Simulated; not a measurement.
# BaTiO3: stress in a strained cell, part 2 of 2

Aim: deform BaTiO3 (zz strain of +2 %) and compute stress, forces and field gradients with LAPW, PAW and all-electron datasets made for the crystal.

DFT PBE; a database cell (COD). «Crystal datasets» are all-electron PAW datasets made for this crystal. Earlier steps stand in the parts before.

### 5 Datasets made for this crystal

File input.yaml:

```yaml
crystal:
  lattice:
    - [4.0073, 0.0, 0.0]
    - [0.0, 4.0073, 0.0]
    - [0.0, 0.0, 4.087446]
  atoms:
    - { symbol: Ba, position: [0.5, 0.5, 0.5] }
    - { symbol: Ti, position: [0.0, 0.0, 0.0] }
    - { symbol: O, position: [0.5, 0.0, 0.0] }
    - { symbol: O, position: [0.0, 0.5, 0.0] }
    - { symbol: O, position: [0.0, 0.0, 0.5] }
kpoints:
  mp_grid: { grid: [8, 8, 8] }
scf:
  occupations: { method: fermi_dirac, width: 0.05 }
hamiltonian:
  xc: pbe
  pseudopotentials: { kind: all_electron, datasets: crystal }
output:
  forces: true
  stress: true
  eigenvalues: true
  efg: { contact_densities: true }
```

Started as:

```sh
> dft run input.yaml --threads 2 --pin off --max-ram 6144MiB --backend cpu --events-out ev --progress --plain --runs-dir out
```

Log:

```text
hamiltonian.pseudopotentials.datasets: crystal makes datasets for this crystal and solves the spheres of its atoms anew in each pass: cutoff 500.0 eV, the density's 2000.0 eV; for an error of 0.50 meV an atom under PBE, 2.5 meV for the cell; an energy difference from a run of another recipe may be off by several times the error for the cell, under r2SCAN by more, where some 0.1 meV an atom stays at smaller errors; O in spheres of 0.926 Å, 6 of its electrons in bands; Ti in spheres of 1.074 Å, 12 of its electrons in bands; Ba in spheres of 1.376 Å, 10 of its electrons in bands
Ba: output.efg is read without spin–orbit coupling, which moves field gradients at and beside such atoms by some per cent and up to a factor of two; PAW files take it under magnetization.noncollinear and magnetization.spin_orbit
Engine: dft
Pseudopotentials: kind: all_electron
Pseudopotential: Ba, paw, valence charge 10, recommended cutoff 500 eV (normal), Koelling and Harmon's equation, gaussian nucleus
Pseudopotential: Ti, paw, valence charge 12, recommended cutoff 500 eV (normal), Koelling and Harmon's equation, gaussian nucleus
Pseudopotential: O, paw, valence charge 6, recommended cutoff 500 eV (normal), Koelling and Harmon's equation, gaussian nucleus
Functional definition: PBE
  parameter kappa = 0.804
  parameter beta = 0.06672455060314922
  exchange = pbe_x(kappa = kappa, mu = beta*pi^2/3)
  correlation = pbe_c(beta = beta)
Crystal: 5 atoms, lattice volume = 65.638 Å³
Basis set: ecut = 500 eV, 1687 PW (Γ), exchange–correlation on 60×60×60 points (8 copies of the dense FFT grid, shifted against one another)
Bands: 25, of which v1, the nominal top of the filled ones, is band 20 counted from 1 (19 counted from 0)
Symmetry: 16 space group operations
Space group: P4/mmm (ITA 123), of the structure as read, at distance tolerance 4.0e-5 Å
k-points: 75 of 512
Non-local potential: Ba, projectors of the file, l = 0: 2, l = 1: 2, l = 2: 2, l = 3: 2
Non-local potential: Ti, projectors of the file, l = 0: 2, l = 1: 2, l = 2: 2
Non-local potential: O, projectors of the file, l = 0: 1, l = 1: 2
PAW form: soft (Blöchl's): semilocal exchange-correlation on the pseudo side does not see the compensation charge
PAW one-centre angular grid: Ba, 194 points (default); XC on its mesh's 1851 points in the sphere
PAW one-centre angular grid: Ti, 590 points (default); XC on its mesh's 1869 points in the sphere
PAW one-centre angular grid: O, 110 points (default); XC on its mesh's 1919 points in the sphere
Initial density: superposition of atomic densities (neutral atoms: chi_scale 0, normalization atom)
Initial wavefunctions: pseudopotential atomic-orbital guess
Functional: x = pbe(κ = 0.804, μ = 0.2195149727645171), c = pbe(β = 0.06672455060314922)
iter 1 solved again at ethr=6.86e-2 eV; its pass at ethr=1.00e-1 eV (dr2=2.75e1 eV) is discarded
SCF iter   1: F=—  HF=-250765.154285 eV  |F-HF|=—  |Δ(HF+E_count)|=         —  Δρ=1.97e-1  dr2=2.74e1  ethr=6.86e-2  ⟨swp⟩=2.4  Hψ=9238  notcnv=0
preconditioner: auto → Resta (q_TF=auto, 2.512 Å⁻¹)  ε∞=3.5  [insulator: Δε(μ)=6.055 eV  Ē_g=17.980 eV  σ=0.050 eV  W_gap=1.00  n_scr=18 (ndim 8)  ℏωp=28.3 eV  f_vac=0.000  D(μ)=0.00/eV (n_scr^D=0)  ε∞_Penn≈3.5]
SCF iter   2: F=—  HF=-250759.603830 eV  |F-HF|=—  |Δ(HF+E_count)|=    5.55e0  Δρ=1.10e-1  dr2=5.70e0  ethr=6.85e-2  ⟨swp⟩=4.1  Hψ=5001  notcnv=0  defer=5
SCF iter   3: F=—  HF=-250758.919019 eV  |F-HF|=—  |Δ(HF+E_count)|=   6.85e-1  Δρ=3.34e-2  dr2=8.54e-1  ethr=1.42e-2  ⟨swp⟩=3.2  Hψ=4418  notcnv=0  defer=7
SCF iter   4: F=—  HF=-250758.908950 eV  |F-HF|=—  |Δ(HF+E_count)|=   1.01e-2  Δρ=3.25e-2  dr2=7.86e-1  ethr=2.13e-3  ⟨swp⟩=4.2  Hψ=4789  notcnv=0  defer=4
SCF iter   5: F=—  HF=-250758.839211 eV  |F-HF|=—  |Δ(HF+E_count)|=   6.97e-2  Δρ=1.94e-2  dr2=3.02e-1  ethr=1.96e-3  ⟨swp⟩=2.0  Hψ=3753  notcnv=0
iter 6 solved again at ethr=6.98e-6 eV; its pass at ethr=7.55e-4 eV (dr2=2.79e-3 eV) is discarded
SCF iter   6: F=—  HF=-250758.795298 eV  |F-HF|=—  |Δ(HF+E_count)|=   4.39e-2  Δρ=1.72e-3  dr2=2.42e-3  ethr=6.98e-6  ⟨swp⟩=4.1  Hψ=9614  notcnv=0  defer=5
eigensolver tolerance schedule: the retry pair's looser diagonalisation over-reported the residual by 0.16 of it (diagonalisation noise at 0.16 of the residual, at the tolerance the schedule requests for it); recorded, not acted on — ethr = c·dr2/N_el stays at c = 1.0e-1
SCF iter   7: F=—  HF=-250758.795172 eV  |F-HF|=—  |Δ(HF+E_count)|=   1.26e-4  Δρ=6.68e-4  dr2=2.43e-4  ethr=6.04e-6  ⟨swp⟩=3.1  Hψ=3581  notcnv=0  defer=10
SCF iter   8: F=—  HF=-250758.795239 eV  |F-HF|=—  |Δ(HF+E_count)|=   6.69e-5  Δρ=6.70e-4  dr2=2.49e-4  ethr=6.07e-7  ⟨swp⟩=3.8  Hψ=5086  notcnv=0  defer=2
SCF iter   9: F=—  HF=-250758.795204 eV  |F-HF|=—  |Δ(HF+E_count)|=   3.41e-5  Δρ=1.31e-4  dr2=1.26e-5  ethr=6.07e-7  ⟨swp⟩=3.0  Hψ=3775  notcnv=0  defer=2
SCF iter  10: F=—  HF=-250758.795287 eV  |F-HF|=—  |Δ(HF+E_count)|=   8.29e-5  Δρ=2.84e-5  dr2=4.74e-7  ethr=3.15e-8  ⟨swp⟩=3.9  Hψ=4364  notcnv=0  defer=1
SCF iter  11: F=-250758.795287 eV  HF=-250758.795287 eV  |F-HF|=5.68e-9  |Δ(HF+E_count)|=   8.32e-8  Δρ=4.58e-6  dr2=9.36e-9  ethr=1.18e-9  ⟨swp⟩=3.7  Hψ=4065  notcnv=0
SCF 1 converged in 11 iterations: F = -250758.795289 eV  dr2 = 9.36e-9
  Residual-converged pass: ⟨swp⟩=5.0  Hψ=6743  notcnv=0  reapply=2  max |occ|·‖R‖ = 6.6e-6 eV (tolerance 6.7e-6 eV)  dr2=1.01e-8  dr2_onsite=4.74e-9  max |Δocc| = 2.9e-11
SCF converged after 11 iterations
Free energy (F): -250758.795289 eV
Harris-Foulkes:  -250758.795289 eV  (|F-HF|=5.68e-9)
Internal energy: -250758.795289 eV  (E = F + TS)
E sigma→0 (E₀):  -250758.795289 eV
Past the cutoff: the bands carry plane waves up to 1.75 times it, of which those up to 1.5 times it add -0.000096 eV an atom, each by itself; the spheres take 0.000050 eV an atom off the energy for waves past 1.75 times it
By the cutoff:   a pressure is off by up to 0.005 GPa (1.2 times the spheres' own share and the shells' term, over an atom's volume, and 0.004 GPa: a bound that held against runs at twice the plane waves)
Past the cutoffs: a stress includes 0.0009 GPa for waves and charges beyond them, in addition to the slope of what the spheres take
In the spheres:  the bands' charges fall short by 2.7e-6 e at most (sound up to 1e-3)
Fermi energy:    12.783052 eV
--- Per-component energies (eV) ---
  The terms above E_closure are by the made datasets' own strengths, without shells solved beside the bands.
--- Forces (eV/Å), atoms counted from 1 ---
  atom   1  Ba     0.00000000    -0.00000000    -0.00000000
  atom   2  Ti    -0.00000000     0.00000000     0.00000000
  atom   3  O      0.00000000    -0.00000000    -0.00000000
  atom   4  O     -0.00000000     0.00000000     0.00000000
  atom   5  O      0.00000000     0.00000000     0.00000000
  max |Σ_I F_I| component: 2.42e-29 eV/Å
--- Stress (GPa, compression-positive) ---
       -0.532582       0.000000       0.000000
        0.000000      -0.532582       0.000000
        0.000000       0.000000      -3.799858
  P = ⅓ Tr σ = -1.6217 GPa (-16.217 kbar)
--- PAW observables at the nuclei: V_zz in 10²¹ V/m², potentials from the cell's mean, atoms counted from 1 ---
  atom   1  Ba V_zz =    +0.343866   η = 0.0000   by run symmetry: allowed
            electrostatic potential = -9627.351909 V   contact ρ = 2065096.817266 e/Å³
  atom   2  Ti V_zz =    +1.673818   η = 0.0000   by run symmetry: allowed
            electrostatic potential = -2529.324913 V   contact ρ = 56838.056055 e/Å³
  atom   3  O  V_zz =    +2.390623   η = 0.2746   by run symmetry: allowed
            electrostatic potential = -627.682149 V   contact ρ = 2158.022298 e/Å³
  atom   4  O  V_zz =    +2.390623   η = 0.2746   by run symmetry: allowed
            electrostatic potential = -627.682149 V   contact ρ = 2158.022294 e/Å³
  atom   5  O  V_zz =    +3.249780   η = 0.0000   by run symmetry: allowed
            electrostatic potential = -627.738635 V   contact ρ = 2158.000175 e/Å³
--- Band table (eV; the first three rows and the last of 75) ---
  k-point 0: bands = ["-44.7668", "-20.9783", "-20.9783", "-20.9724", "-12.8166", "-4.9180", "-4.2794", "-4.1826", "1.9575", "2.0205", "2.0205", "9.5874", "9.6165", "9.6165", "10.7675", "10.8368", "10.8368", "11.7396", "11.7605", "11.7605", "13.6283", "13.6283"]
  k-point 1: bands = ["-44.7667", "-20.9781", "-20.9781", "-20.9781", "-12.8026", "-4.9369", "-4.2755", "-4.1639", "2.0197", "2.0405", "2.0405", "9.3680", "9.5752", "9.5752", "10.6534", "10.6957", "10.6957", "11.3535", "11.6523", "11.6523", "13.6769", "13.9110"]
  k-point 2: bands = ["-44.7665", "-20.9921", "-20.9776", "-20.9776", "-12.7684", "-5.0090", "-4.2662", "-4.0850", "2.0897", "2.0897", "2.1682", "8.8474", "9.4468", "9.4468", "10.4022", "10.4438", "10.4438", "10.6632", "11.4505", "11.4505", "13.7145", "14.4873"]
  k-point 74: bands = ["-44.7643", "-21.0239", "-21.0239", "-21.0063", "-12.5786", "-4.0461", "-4.0461", "-3.9810", "1.3122", "1.3122", "1.3780", "7.4769", "8.0659", "8.2537", "9.4096", "9.5893", "9.5893", "11.8722", "11.8722", "11.9141", "15.9206", "15.9206"]
```

Run time: 23 s. Hardware: 2 threads of Arm Neoverse V1, shared host; peak memory 1.1 GiB.

Result: pressure -1.62 GPa; gap on the k mesh 1.71 eV; Vzz Ba1 0.34 (η = 0.00), Ti2 1.67 (η = 0.00), O3 2.39 (η = 0.27), O5 3.25 (η = 0.00) (10²¹ V/m²).

### 6 Side by side

Stress (GPa, compression positive):

| method | xx | yy | zz | yz | xz | xy |
| --- | --- | --- | --- | --- | --- | --- |
| LAPW | -0.53 | -0.53 | -3.80 | 0.00 | 0.00 | 0.00 |
| PAW | -0.55 | -0.55 | -3.82 | 0.00 | 0.00 | 0.00 |
| crystal datasets | -0.53 | -0.53 | -3.80 | 0.00 | 0.00 | 0.00 |

```
          method  pressure (GPa)  gap on the k mesh (eV)  Vzz Ba1 (10²¹ V/m²)  Vzz Ti2 (10²¹ V/m²)  Vzz O3 (10²¹ V/m²)  SCF cycles, all passes
            LAPW           -1.62                    1.71                    –                    –                   –                      13
             PAW           -1.64                    1.72                 0.35                 1.71                2.48                       6
crystal datasets           -1.62                    1.71                 0.34                 1.67                2.39                      11
```

### 7 What came out

This closing draws on all 2 parts.

| quantity | value |
| --- | --- |
| pressure | LAPW -1.62, PAW -1.64, crystal datasets -1.62 GPa |
| largest shear or deviatoric stress (LAPW) | 2.18 GPa |

What this shows: The largest part of the stress beyond the pressure is 2.18 GPa in size, in the zz component; the atoms are carried along and not relaxed. No run of the undeformed cell stands beside it, so the pressure holds what the given cell had before the change. PAW: stress within 0.02 GPa of LAPW. Crystal datasets: stress within 0.01 GPa of LAPW. Spin-orbit coupling is left out, though the cell holds Ba; in elements this heavy it can shift bands and gaps by tenths of an eV.
